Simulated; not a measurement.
# PtBr: one candidate of a structure search

The task: take a trial cell of PtBr to zero force and stress.

Computed with an electronic-structure code (DFT PBE, scalar-relativistic, plane waves, PAW, unless a step's input says otherwise).

## 1. The starting structure

Symmetry: Fm-3m, No. 225, cubic system. Conventional cell: a = 5.982 Å, b = 5.982 Å, c = 5.982 Å, α = 90.00°, β = 90.00°, γ = 90.00°. Pt (site symmetry m-3m) has 6 Br at 2.99 Å as nearest neighbours. Around Br (site symmetry m-3m) lie 6 Pt at 2.99 Å.

As a file:

```
Pt Br
1.0
     0.00000    2.99123    2.99123
     2.99123    0.00000    2.99123
     2.99123    2.99123    0.00000
Pt Br
1 1
Cartesian
  0.0000 0.0000 0.0000
  2.9912 2.9912 2.9912
```

A structure generator made this guess: species swapped into a database cell of DySb (Fm-3m, No. 225), with Pt on the Dy sites and Br on the Sb sites. Lengths come from tabulated atomic sizes and are only a guess.

## 2. Probe: one point on a coarse mesh

The input, input.yaml:

```yaml
crystal:
  lattice:
    - [0.0, 2.99122732, 2.99122732]
    - [2.99122732, 0.0, 2.99122732]
    - [2.99122732, 2.99122732, 0.0]
  atoms:
    - { symbol: Pt, position: [0.0, 0.0, 0.0] }
    - { symbol: Br, position: [0.5, 0.5, 0.5] }
basis:
  ecutwfc: 420
kpoints:
  mp_grid: { grid: [6, 6, 6] }
hamiltonian:
  xc: pbe
scf:
  occupations: { method: gaussian, width: 0.1 }
  lower_state_search: "off"
output:
  forces: true
  stress: true
  eigenvalues: true
```

Launch:

```console
> dft run input.yaml --threads 1 --pin off --max-ram 2048MiB --backend cpu --events-out ev --progress --plain --runs-dir out
```

Log, cut to the lines that bear on the results:

```text
Warning: RAYON_NUM_THREADS=1 ignored (pool sized by the plan → 1); use --threads N
[...]
Pseudopotentials: kind: paw
Pseudopotential: Pt, paw, valence charge 18, recommended cutoff 420 eV (normal), Pt.paw
Pseudopotential: Br, paw, valence charge 7, recommended cutoff 420 eV (normal), Br.paw
Functional definition: PBE
[...]
Crystal: 2 atoms, lattice volume = 53.528 Å³
Basis set: ecut = 420 eV, 1037 PW (Γ), exchange–correlation on 60×60×60 points (8 copies of the dense FFT grid, shifted against one another)
Bands: 17, of which v1, the nominal top of the filled ones, is band 13 counted from 1 (12 counted from 0)
Symmetry: 48 space group operations
Space group: Fm-3m (ITA 225), of the structure as read, at distance tolerance 3.8e-5 Å
k-points: 16 of 216
[...]
SCF iter   1: F=—  HF=-15304.410250 eV  |F-HF|=—  |Δ(HF+E_count)|=         —  Δρ=3.59e-3  dr2=1.25e-2  ethr=1.77e-3  ⟨swp⟩=5.8  Hψ=1330  notcnv=0
[...]
SCF iter   6: F=-15304.409483 eV  HF=-15304.409483 eV  |F-HF|=1.45e-9  |Δ(HF+E_count)|=   2.19e-7  Δρ=3.28e-6  dr2=6.59e-9  ethr=4.00e-10  ⟨swp⟩=7.2  Hψ=1389  notcnv=0
[...]
SCF converged after 6 iterations
Free energy (F): -15304.409483 eV
[...]
E sigma→0 (E₀):  -15304.398868 eV
Entropy (-TS):   -0.021229 eV (-10.614 meV/atom)
Fermi energy:    7.923869 eV
[...]
--- Forces (eV/Å), atoms counted from 1 ---
  atom   1  Pt    -0.00000000     0.00000000     0.00000000
  atom   2  Br     0.00000000    -0.00000000     0.00000000
[...]
--- Stress (GPa, compression-positive) ---
      -11.129898       0.000000      -0.000000
       -0.000000     -11.129898       0.000000
       -0.000000      -0.000000     -11.129898
  P = ⅓ Tr σ = -11.1299 GPa (-111.299 kbar)
--- Band table (eV; the first three rows and the last of 16) ---
  k-point 0: bands = ["-88.7524", "-43.0402", "-43.0402", "-43.0402", "-7.8932", "5.0758", "5.0758", "5.0758", "6.3716", "6.3716", "6.4255", "6.4255", "6.4255", "6.8652", "17.8908", "17.8908", "17.8908"]
[...]
```

It took 1 s on 1 thread of Arm Neoverse V1, shared host; peak memory 0.28 GiB.

Read-out: pressure -11.1 GPa, largest force 0.00 eV/Å, gap on this mesh none (metal). A guess like this is first relaxed loosely on the coarse mesh.

## 3. Spin check on a coarse mesh

Edit input.yaml of step 2 so:

```diff
@@ -6,3 +6,3 @@
   atoms:
-    - { symbol: Pt, position: [0.0, 0.0, 0.0] }
+    - { symbol: Pt, position: [0.0, 0.0, 0.0], spin: 1.0 }
     - { symbol: Br, position: [0.5, 0.5, 0.5] }
@@ -21 +21,4 @@
   eigenvalues: true
+  populations: true
+magnetization:
+  spin_polarized: true
```

Launch:

```console
> dft run input.yaml --threads 1 --pin off --max-ram 2048MiB --backend cpu --events-out ev --progress --plain --runs-dir out
```

Log, cut to the lines that bear on the results:

```text
[...]
SCF converged after 14 iterations
Magnetization: 0.2832 μB (12.6416 up, 12.3584 down)
Absolute magnetization: 0.2838 μB (∫|ρ↑−ρ↓|, with the PAW one-centre terms)
Spin contamination: 0.0006 ħ² per cell (⟨S²⟩ above its minimum at these occupations)
Per-site moments (μB) at R_I (Å): [(0.21421335146694462, 1.2338812695), (0.055609145143285486, 1.2338812695)]
Free energy (F): -15304.412005 eV
[...]
E sigma→0 (E₀):  -15304.405385 eV
Entropy (-TS):   -0.013242 eV (-6.621 meV/atom)
Fermi energy:    7.892030 eV
[...]
--- Forces (eV/Å), atoms counted from 1 ---
  atom   1  Pt    -0.00000000     0.00000000    -0.00000000
  atom   2  Br     0.00000000    -0.00000000     0.00000000
[...]
--- Stress (GPa, compression-positive) ---
      -11.092461       0.000000       0.000000
        0.000000     -11.092461      -0.000000
       -0.000000       0.000000     -11.092461
  P = ⅓ Tr σ = -11.0925 GPa (-110.925 kbar)
--- Band table (eV; the first three rows and the last of 32) ---
  k-point 0 ↑: bands = ["-88.8127", "-43.1138", "-43.1138", "-43.1138", "-7.9144", "5.0550", "5.0550", "5.0550", "6.2615", "6.2615", "6.3842", "6.3842", "6.3842", "6.8403", "17.8742", "17.8742", "17.8742"]
[...]
--- Löwdin populations: 2 sites ---
  site symbol       q [e]    m [muB]
     0     Pt     17.8376     0.2091
     1     Br      7.0776     0.0707
  spilling = 0.003392 (of n_electrons = 25.000000)
```

It took 3.3 s on 1 thread of Arm Neoverse V1, shared host; peak memory 0.29 GiB.

Per atom:

| atom | moment in the atom's sphere (μB) | Löwdin electrons |
| --- | --- | --- |
| Pt1 | 0.21 | 17.84 |
| Br2 | 0.06 | 7.08 |

The same cell is solved with trial moments on Pt. The largest site moment that stays is 0.21 μB and the cell's total 0.28 μB. The workflow keeps spin only above 0.25 μB on a site, so the next run goes without spin.

## 4. Rough relaxation on the coarse mesh

Edit input.yaml of step 3 so:

```diff
@@ -6,3 +6,3 @@
   atoms:
-    - { symbol: Pt, position: [0.0, 0.0, 0.0], spin: 1.0 }
+    - { symbol: Pt, position: [0.0, 0.0, 0.0] }
     - { symbol: Br, position: [0.5, 0.5, 0.5] }
@@ -21,4 +21,6 @@
   eigenvalues: true
-  populations: true
-magnetization:
-  spin_polarized: true
+relax:
+  adjacent_minimum: "off"
+  f_tol: 0.04
+  max_steps: 70
+  cell: { stress_tol: 0.4 }
```

Launch:

```console
> dft run input.yaml --threads 1 --pin off --max-ram 2048MiB --backend cpu --events-out ev --progress --plain --runs-dir out
```

Log:

```text
Warning: RAYON_NUM_THREADS=1 ignored (pool sized by the plan → 1); use --threads N
Engine: dft, aarch64-unknown-linux-gnu
[... 4 set-up lines as earlier in the session ...]
  parameter kappa = 0.804
  parameter beta = 0.06672455060314922
  exchange = pbe_x(kappa = kappa, mu = beta*pi^2/3)
  correlation = pbe_c(beta = beta)
Crystal: 2 atoms, lattice volume = 53.528 Å³
Basis set: ecut = 420 eV, 1037 PW (Γ), exchange–correlation on 60×60×60 points (8 copies of the dense FFT grid, shifted against one another)
Bands: 17, of which v1, the nominal top of the filled ones, is band 13 counted from 1 (12 counted from 0)
[... 2 set-up lines as earlier in the session ...]
k-points: 16 of 216
Non-local potential: Pt, projectors of the file, l = 0: 3, l = 1: 2, l = 2: 2, l = 3: 1
Non-local potential: Br, projectors of the file, l = 0: 2, l = 1: 2, l = 2: 2
PAW form: soft (Blöchl's): semilocal exchange-correlation on the pseudo side does not see the compensation charge
PAW one-centre angular grid: Pt, 590 points (default); XC on 64 Gauss nodes
PAW one-centre angular grid: Br, 110 points (default); XC on 64 Gauss nodes
Initial density: superposition of atomic densities (neutral atoms: chi_scale 0, normalization atom), corrected by the library's trained network
Initial wavefunctions: pseudopotential atomic-orbital guess
Functional: x = pbe(κ = 0.804, μ = 0.2195149727645171), c = pbe(β = 0.06672455060314922)
SCF iter   1: F=—  HF=-15304.410250 eV  |F-HF|=—  |Δ(HF+E_count)|=         —  Δρ=3.59e-3  dr2=1.25e-2  ethr=1.77e-3  ⟨swp⟩=5.8  Hψ=1330  notcnv=0
preconditioner: auto → LDOS  [metal: Δε(μ)=0.012 eV  Ē_g=8.795 eV  σ=0.100 eV  W_gap=0.07  n_scr=14 (ndim 8)  ℏωp=20.9 eV  f_vac=0.018  D(μ)=4.18/eV (n_scr^D=58)  β→1.0]
SCF iter   2: F=—  HF=-15304.410353 eV  |F-HF|=—  |Δ(HF+E_count)|=   1.02e-4  Δρ=2.21e-3  dr2=4.50e-3  ethr=4.99e-5  ⟨swp⟩=1.9  Hψ=476  notcnv=0
SCF iter   3: F=—  HF=-15304.409882 eV  |F-HF|=—  |Δ(HF+E_count)|=   4.71e-4  Δρ=1.49e-3  dr2=1.92e-3  ethr=1.80e-5  ⟨swp⟩=1.0  Hψ=269  notcnv=0
SCF iter   4: F=—  HF=-15304.409473 eV  |F-HF|=—  |Δ(HF+E_count)|=   4.08e-4  Δρ=1.37e-4  dr2=1.17e-5  ethr=7.66e-6  ⟨swp⟩=2.0  Hψ=340  notcnv=0
SCF iter   5: F=—  HF=-15304.409483 eV  |F-HF|=—  |Δ(HF+E_count)|=   9.37e-6  Δρ=1.99e-5  dr2=1.68e-7  ethr=4.69e-8  ⟨swp⟩=2.2  Hψ=427  notcnv=0
SCF iter   6: F=-15304.409483 eV  HF=-15304.409483 eV  |F-HF|=1.45e-9  |Δ(HF+E_count)|=   2.19e-7  Δρ=3.28e-6  dr2=6.59e-9  ethr=4.00e-10  ⟨swp⟩=7.2  Hψ=1389  notcnv=0
SCF 1 converged in 6 iterations: F = -15304.409483 eV  dr2 = 6.59e-9
relax step   1: F+E_penalty+E_count = -15304.40948276 eV  Δ(F+E_penalty+E_count) = +0.000e0 eV  max|allowed force component| = 8.152e-30 eV/Å  Δτ_max = 0.0000 Å  P = -11.130 GPa  Ω = 53.528 Å³  (6 SCF iters, dr2 threshold 1.00e-7 eV, accepted)
Crystal: 2 atoms, lattice volume = 46.075 Å³
Basis set: ecut = 420 eV, 893 PW (Γ), exchange–correlation on 60×60×60 points (8 copies of the dense FFT grid, shifted against one another)
Initial density: handed on by an earlier stage of this run
Initial wavefunctions: those handed on with the density
iter 1 solved again at ethr=1.44e-4 eV; its pass at ethr=3.10e-3 eV (dr2=3.59e-2 eV) is discarded
SCF iter   1: F=—  HF=-15304.873412 eV  |F-HF|=—  |Δ(HF+E_count)|=         —  Δρ=6.42e-3  dr2=3.55e-2  ethr=1.44e-4  ⟨swp⟩=1.0  Hψ=1766  notcnv=0
preconditioner: auto → Kerker (q_TF=auto, 2.464 Å⁻¹)  [metal: Δε(μ)=0.043 eV  Ē_g=9.578 eV  σ=0.100 eV  W_gap=0.24  n_scr=14 (ndim 8)  ℏωp=22.6 eV  f_vac=0.001  D(μ)=3.67/eV (n_scr^D=50)]
SCF iter   2: F=—  HF=-15304.866571 eV  |F-HF|=—  |Δ(HF+E_count)|=   6.84e-3  Δρ=3.30e-3  dr2=7.74e-3  ethr=1.42e-4  ⟨swp⟩=1.0  Hψ=272  notcnv=0
SCF iter   3: F=—  HF=-15304.864746 eV  |F-HF|=—  |Δ(HF+E_count)|=   1.82e-3  Δρ=8.07e-4  dr2=2.58e-4  ethr=3.10e-5  ⟨swp⟩=2.3  Hψ=377  notcnv=0
SCF iter   4: F=—  HF=-15304.864792 eV  |F-HF|=—  |Δ(HF+E_count)|=   4.63e-5  Δρ=2.34e-4  dr2=1.51e-5  ethr=1.03e-6  ⟨swp⟩=2.2  Hψ=410  notcnv=0
SCF iter   5: F=—  HF=-15304.864799 eV  |F-HF|=—  |Δ(HF+E_count)|=   6.87e-6  Δρ=3.34e-5  dr2=5.11e-7  ethr=6.06e-8  ⟨swp⟩=2.6  Hψ=448  notcnv=0
SCF iter   6: F=-15304.864800 eV  HF=-15304.864800 eV  |F-HF|=4.40e-8  |Δ(HF+E_count)|=   4.63e-7  Δρ=8.17e-6  dr2=3.38e-8  ethr=8.00e-10  ⟨swp⟩=7.0  Hψ=1344  notcnv=0
SCF 2 converged in 6 iterations: F = -15304.864800 eV  dr2 = 3.38e-8
relax step   2: F+E_penalty+E_count = -15304.86479971 eV  Δ(F+E_penalty+E_count) = -4.553e-1 eV  max|allowed force component| = 3.418e-30 eV/Å  Δτ_max = 0.0000 Å  P = -7.506 GPa  Ω = 46.075 Å³  energy of the carried Pulay correction = +1.068e-3 eV  (6 SCF iters, dr2 threshold 2.00e-7 eV, accepted)
Crystal: 2 atoms, lattice volume = 39.348 Å³
Basis set: ecut = 420 eV, 749 PW (Γ), exchange–correlation on 60×60×60 points (8 copies of the dense FFT grid, shifted against one another)
iter 1 solved again at ethr=6.67e-5 eV; its pass at ethr=3.10e-3 eV (dr2=1.67e-2 eV) is discarded
SCF iter   1: F=—  HF=-15304.989977 eV  |F-HF|=—  |Δ(HF+E_count)|=         —  Δρ=5.66e-3  dr2=1.67e-2  ethr=6.67e-5  ⟨swp⟩=1.1  Hψ=1892  notcnv=0
preconditioner: auto → Kerker (q_TF=auto, 2.530 Å⁻¹)  [metal: Δε(μ)=0.061 eV  Ē_g=10.534 eV  σ=0.100 eV  W_gap=0.32  n_scr=14 (ndim 8)  ℏωp=24.4 eV  f_vac=0.000  D(μ)=3.20/eV (n_scr^D=26)]
SCF iter   2: F=—  HF=-15304.987541 eV  |F-HF|=—  |Δ(HF+E_count)|=   2.44e-3  Δρ=3.18e-3  dr2=4.50e-3  ethr=6.67e-5  ⟨swp⟩=1.0  Hψ=272  notcnv=0
SCF iter   3: F=—  HF=-15304.986752 eV  |F-HF|=—  |Δ(HF+E_count)|=   7.89e-4  Δρ=6.37e-4  dr2=1.40e-4  ethr=1.80e-5  ⟨swp⟩=2.4  Hψ=393  notcnv=0
SCF iter   4: F=—  HF=-15304.986793 eV  |F-HF|=—  |Δ(HF+E_count)|=   4.13e-5  Δρ=1.91e-4  dr2=1.20e-5  ethr=5.60e-7  ⟨swp⟩=2.4  Hψ=399  notcnv=0
SCF iter   5: F=—  HF=-15304.986801 eV  |F-HF|=—  |Δ(HF+E_count)|=   7.65e-6  Δρ=4.46e-5  dr2=1.02e-6  ethr=4.80e-8  ⟨swp⟩=2.3  Hψ=437  notcnv=0
SCF iter   6: F=-15304.986801 eV  HF=-15304.986801 eV  |F-HF|=4.43e-8  |Δ(HF+E_count)|=   6.41e-7  Δρ=1.01e-5  dr2=3.34e-8  ethr=8.00e-10  ⟨swp⟩=7.0  Hψ=1387  notcnv=0
SCF 3 converged in 6 iterations: F = -15304.986801 eV  dr2 = 3.34e-8
relax step   3: F+E_penalty+E_count = -15304.98680136 eV  Δ(F+E_penalty+E_count) = -1.220e-1 eV  max|allowed force component| = 1.735e-29 eV/Å  Δτ_max = 0.0000 Å  P = +3.742 GPa  Ω = 39.348 Å³  energy of the carried Pulay correction = +2.180e-3 eV  (6 SCF iters, dr2 threshold 2.00e-7 eV, accepted)
Crystal: 2 atoms, lattice volume = 41.356 Å³
Basis set: ecut = 420 eV, 869 PW (Γ), exchange–correlation on 60×60×60 points (8 copies of the dense FFT grid, shifted against one another)
iter 1 solved again at ethr=6.02e-6 eV; its pass at ethr=3.10e-3 eV (dr2=1.51e-3 eV) is discarded
SCF iter   1: F=—  HF=-15305.002573 eV  |F-HF|=—  |Δ(HF+E_count)|=         —  Δρ=1.74e-3  dr2=1.48e-3  ethr=6.02e-6  ⟨swp⟩=2.5  Hψ=1844  notcnv=0
preconditioner: auto → Kerker (q_TF=auto, 2.509 Å⁻¹)  [metal: Δε(μ)=0.054 eV  Ē_g=10.209 eV  σ=0.100 eV  W_gap=0.29  n_scr=14 (ndim 8)  ℏωp=23.8 eV  f_vac=0.000  D(μ)=3.48/eV (n_scr^D=50)]
SCF iter   2: F=—  HF=-15305.002419 eV  |F-HF|=—  |Δ(HF+E_count)|=   1.54e-4  Δρ=9.85e-4  dr2=4.05e-4  ethr=5.92e-6  ⟨swp⟩=1.0  Hψ=272  notcnv=0
SCF iter   3: F=—  HF=-15305.002387 eV  |F-HF|=—  |Δ(HF+E_count)|=   3.13e-5  Δρ=2.13e-4  dr2=1.89e-5  ethr=1.62e-6  ⟨swp⟩=1.4  Hψ=316  notcnv=0
SCF iter   4: F=—  HF=-15305.002398 eV  |F-HF|=—  |Δ(HF+E_count)|=   1.06e-5  Δρ=6.99e-5  dr2=1.89e-6  ethr=7.55e-8  ⟨swp⟩=2.1  Hψ=370  notcnv=0
SCF iter   5: F=-15305.002399 eV  HF=-15305.002399 eV  |F-HF|=6.48e-8  |Δ(HF+E_count)|=   1.01e-6  Δρ=1.76e-5  dr2=1.79e-7  ethr=8.00e-10  ⟨swp⟩=4.3  Hψ=1275  notcnv=0
SCF 4 converged in 5 iterations: F = -15305.002399 eV  dr2 = 1.79e-7
relax step   4: F+E_penalty+E_count = -15305.00239895 eV  Δ(F+E_penalty+E_count) = -1.560e-2 eV  max|allowed force component| = 2.603e-29 eV/Å  Δτ_max = 0.0000 Å  P = -0.951 GPa  Ω = 41.356 Å³  energy of the carried Pulay correction = +1.831e-3 eV  (5 SCF iters, dr2 threshold 2.00e-7 eV, accepted)
Crystal: 2 atoms, lattice volume = 40.903 Å³
Basis set: ecut = 420 eV, 821 PW (Γ), exchange–correlation on 60×60×60 points (8 copies of the dense FFT grid, shifted against one another)
iter 1 solved again at ethr=5.10e-7 eV; its pass at ethr=3.10e-3 eV (dr2=1.28e-4 eV) is discarded
SCF iter   1: F=—  HF=-15305.003872 eV  |F-HF|=—  |Δ(HF+E_count)|=         —  Δρ=3.89e-4  dr2=7.71e-5  ethr=5.10e-7  ⟨swp⟩=3.3  Hψ=1760  notcnv=0
preconditioner: auto → Kerker (q_TF=auto, 2.513 Å⁻¹)  [metal: Δε(μ)=0.056 eV  Ē_g=10.279 eV  σ=0.100 eV  W_gap=0.29  n_scr=14 (ndim 8)  ℏωp=23.9 eV  f_vac=0.000  D(μ)=3.41/eV (n_scr^D=50)]
SCF iter   2: F=—  HF=-15305.003862 eV  |F-HF|=—  |Δ(HF+E_count)|=   9.71e-6  Δρ=2.20e-4  dr2=2.13e-5  ethr=3.08e-7  ⟨swp⟩=1.0  Hψ=272  notcnv=0
SCF iter   3: F=—  HF=-15305.003859 eV  |F-HF|=—  |Δ(HF+E_count)|=   2.92e-6  Δρ=4.30e-5  dr2=6.09e-7  ethr=8.52e-8  ⟨swp⟩=1.9  Hψ=357  notcnv=0
SCF iter   4: F=-15305.003860 eV  HF=-15305.003860 eV  |F-HF|=1.60e-8  |Δ(HF+E_count)|=   2.76e-7  Δρ=1.10e-5  dr2=4.72e-8  ethr=8.00e-10  ⟨swp⟩=6.3  Hψ=1311  notcnv=0
SCF 5 converged in 4 iterations: F = -15305.003860 eV  dr2 = 4.72e-8
relax step   5: F+E_penalty+E_count = -15305.00385971 eV  Δ(F+E_penalty+E_count) = -1.461e-3 eV  max|allowed force component| = 7.231e-30 eV/Å  Δτ_max = 0.0000 Å  P = -0.019 GPa  Ω = 40.903 Å³  energy of the carried Pulay correction = +1.909e-3 eV  (4 SCF iters, dr2 threshold 2.00e-7 eV, accepted)
Basis set: ecut = 420 eV, 821 PW (Γ), exchange–correlation on 54×54×54 points (8 copies of the dense FFT grid, shifted against one another)
Initial wavefunctions: pseudopotential atomic-orbital guess (no wavefunctions were taken with the density)
iter 1 solved again at ethr=1.78e-7 eV; its pass at ethr=3.10e-3 eV (dr2=4.45e-5 eV) is discarded
SCF iter   1: F=—  HF=-15305.001625 eV  |F-HF|=—  |Δ(HF+E_count)|=         —  Δρ=4.53e-4  dr2=1.16e-5  ethr=1.78e-7  ⟨swp⟩=4.2  Hψ=2208  notcnv=0
SCF iter   2: F=—  HF=-15305.001638 eV  |F-HF|=—  |Δ(HF+E_count)|=   1.33e-5  Δρ=2.35e-4  dr2=2.92e-6  ethr=4.64e-8  ⟨swp⟩=1.8  Hψ=434  notcnv=0
SCF iter   3: F=—  HF=-15305.001636 eV  |F-HF|=—  |Δ(HF+E_count)|=   2.23e-6  Δρ=1.21e-5  dr2=1.33e-8  ethr=1.17e-8  ⟨swp⟩=2.0  Hψ=467  notcnv=0
SCF iter   4: F=—  HF=-15305.001637 eV  |F-HF|=—  |Δ(HF+E_count)|=   1.19e-6  Δρ=2.50e-6  dr2=1.34e-9  ethr=5.12e-12  ⟨swp⟩=6.8  Hψ=1333  notcnv=0
SCF iter   5: F=-15305.001637 eV  HF=-15305.001637 eV  |F-HF|=1.27e-10  |Δ(HF+E_count)|=   1.08e-9  Δρ=5.37e-7  dr2=1.74e-10  ethr=5.12e-12  ⟨swp⟩=4.1  Hψ=881  notcnv=0
SCF 6 converged in 5 iterations: F = -15305.001637 eV  dr2 = 1.74e-10
relax step   6: F+E_penalty+E_count = -15305.00163696 eV  Δ(F+E_penalty+E_count) = +2.223e-3 eV  max|allowed force component| = 1.052e-30 eV/Å  Δτ_max = 0.0000 Å  P = -0.026 GPa  Ω = 40.903 Å³  stress off target by 2.55e-2 GPa  SCF on the basis re-selected at this cell (its energy is not comparable with the rows above)  (5 SCF iters)
basis re-selected at this cell: Δ(F+E_penalty+E_count) = +2.223e-3 eV, ΔP = -0.007 GPa vs the last step (what re-selecting the basis moved, of the pressure what is left beyond the Pulay correction that the steps carried, after the strain that the cell walked since its last selection, with what the two solves' SCF thresholds leave and, on support functions, any second-order correction that the steps lacked; it is no measure of the basis error at this ecutwfc). The dense FFT grid was sized anew with the basis: this SCF ran on 27×27×27 points, the steps before it on 30×30×30, so part of this shift can come from that change (see relax.cell in the input reference). This SCF's stress stands 2.55e-2 GPa from its target on what of the cell is left free (relax.cell.stress_tol is 4.00e-1 GPa) and its largest allowed force component is 1.05e-30 eV/Å (relax.f_tol is 4.00e-2 eV/Å): within both
SCF converged after 5 iterations
Free energy (F): -15305.001637 eV
Harris-Foulkes:  -15305.001637 eV  (|F-HF|=1.27e-10)
Internal energy: -15304.984579 eV  (E = F + TS)
E sigma→0 (E₀):  -15304.993108 eV
Entropy (-TS):   -0.017058 eV (-8.529 meV/atom)
Fermi energy:    12.709200 eV
--- Per-component energies (eV) ---
  E_band       = -272.154863
  E_kinetic    = 771.565351
  E_local      = -2410.280819  (includes V_loc(G=0)·N_el)
  E_nonlocal   = 273.254855
  E_hartree    = 899.317650
  E_xc         = -523.603563
  E_vxc        = -403.177560  (∫ρ·V_xc dr)
  E_paw        = -11702.528110  (= ΣΔE_a)
  E_vpaw       = -302.151732  (= ΣTr[D̂ρ^β])
  E_aug_tail   = 0.000195  (compensation charges beyond the density's cutoff)
  E_ewald      = -2612.710136
  E_smearing   = -0.017058  (= −TS)
  E_closure    = 0.000000  (closes the sum)
  Σ components = -15305.001637   (vs F -15305.001637, Δ=0.00e0)
--- Forces (eV/Å), atoms counted from 1 ---
  atom   1  Pt     0.00000000    -0.00000000    -0.00000000
  atom   2  Br     0.00000000    -0.00000000    -0.00000000
  max |Σ_I F_I| component: 9.47e-30 eV/Å
--- Stress (GPa, compression-positive) ---
       -0.025510      -0.000000      -0.000000
       -0.000000      -0.025510      -0.000000
       -0.000000      -0.000000      -0.025510
  P = ⅓ Tr σ = -0.0255 GPa (-0.255 kbar)
--- Band table (eV; the first three rows and the last of 16) ---
  k-point 0: bands = ["-84.7138", "-39.0153", "-39.0153", "-39.0153", "-4.7868", "8.9866", "8.9866", "8.9866", "10.0186", "10.0186", "10.0315", "10.0315", "10.0315", "11.7234", "22.4693", "23.1549", "23.1549"]
  k-point 1: bands = ["-84.7138", "-39.0174", "-39.0156", "-39.0156", "-4.6200", "7.3290", "8.0126", "8.0126", "10.2228", "10.2228", "10.3495", "11.3006", "11.3006", "13.4174", "20.3616", "21.8756", "21.8756"]
  k-point 2: bands = ["-84.7137", "-39.0214", "-39.0162", "-39.0162", "-4.2521", "5.5391", "7.1415", "7.1415", "10.6526", "10.6526", "10.7993", "12.9223", "12.9223", "15.2706", "18.3432", "19.5630", "19.5630"]
  k-point 15: bands = ["-84.7137", "-39.0216", "-39.0195", "-39.0185", "-4.0355", "6.4561", "6.7184", "7.1454", "10.2543", "10.9458", "11.0682", "11.1952", "11.2406", "14.4055", "19.9691", "20.4244", "20.6881"]
--- Relaxed structure (5 steps of the walk, 5 accepted, 1 SCFs on fresh bases) ---
  F+E_penalty+E_count = -15305.00163696 eV   max|allowed force component| = 1.052e-30 eV/Å   (the final SCF, on the basis selected at the relaxed cell)
  cell:  # Å, volume = 40.9034 Å³
    - [-7.300712740265484e-34, 2.7347015871744866, 2.7347015871744866]
    - [2.7347015871744866, -3.133653800292561e-33, 2.7347015871744866]
    - [2.7347015871744866, 2.7347015871744866, -1.6344998099272883e-33]
  atoms:
    - { symbol: Pt, position: [2.1461981302370535e-35, -2.0120607470984865e-35, -2.0120607470976932e-35] }
    - { symbol: Br, position: [0.5, 0.5, 0.5] }
```

Run time: 6.2 s. Hardware: 1 thread of Arm Neoverse V1, shared host; peak memory 0.3 GiB.

Relaxation path:

| step | energy from step 1 (eV/cell) | largest force component (eV/Å) | pressure (GPa) | volume (Å³) |
| --- | --- | --- | --- | --- |
| 1 | 0.0000 | 0.0000 | -11.13 | 53.53 |
| 2 | -0.4553 | 0.0000 | -7.51 | 46.07 |
| 3 | -0.5773 | 0.0000 | 3.74 | 39.35 |
| 4 | -0.5929 | 0.0000 | -0.95 | 41.36 |
| 5 | -0.5944 | 0.0000 | -0.02 | 40.90 |
| 6 | -0.5922 | 0.0000 | -0.03 | 40.90 |

Step 1 is the start. Step 6 repeats the geometry before it on a plane-wave basis chosen anew for that cell, so its energy need not be comparable with the rows above.

Lengths and angles in the start's conventional setting:

|  | before | after | change |
| --- | --- | --- | --- |
| a (Å) | 5.982 | 5.469 | -8.6 % |
| b (Å) | 5.982 | 5.469 | -8.6 % |
| c (Å) | 5.982 | 5.469 | -8.6 % |
| volume (Å³/atom) | 26.76 | 20.45 | -23.6 % |
| shortest distance (Å) | 2.991 | 2.735 | -8.6 % |
| space group (0.01 Å) | Fm-3m | Fm-3m | same |

The run keeps the 48 symmetry operations of the start, so it could not have lowered the symmetry.

[end of part 1 of 2]
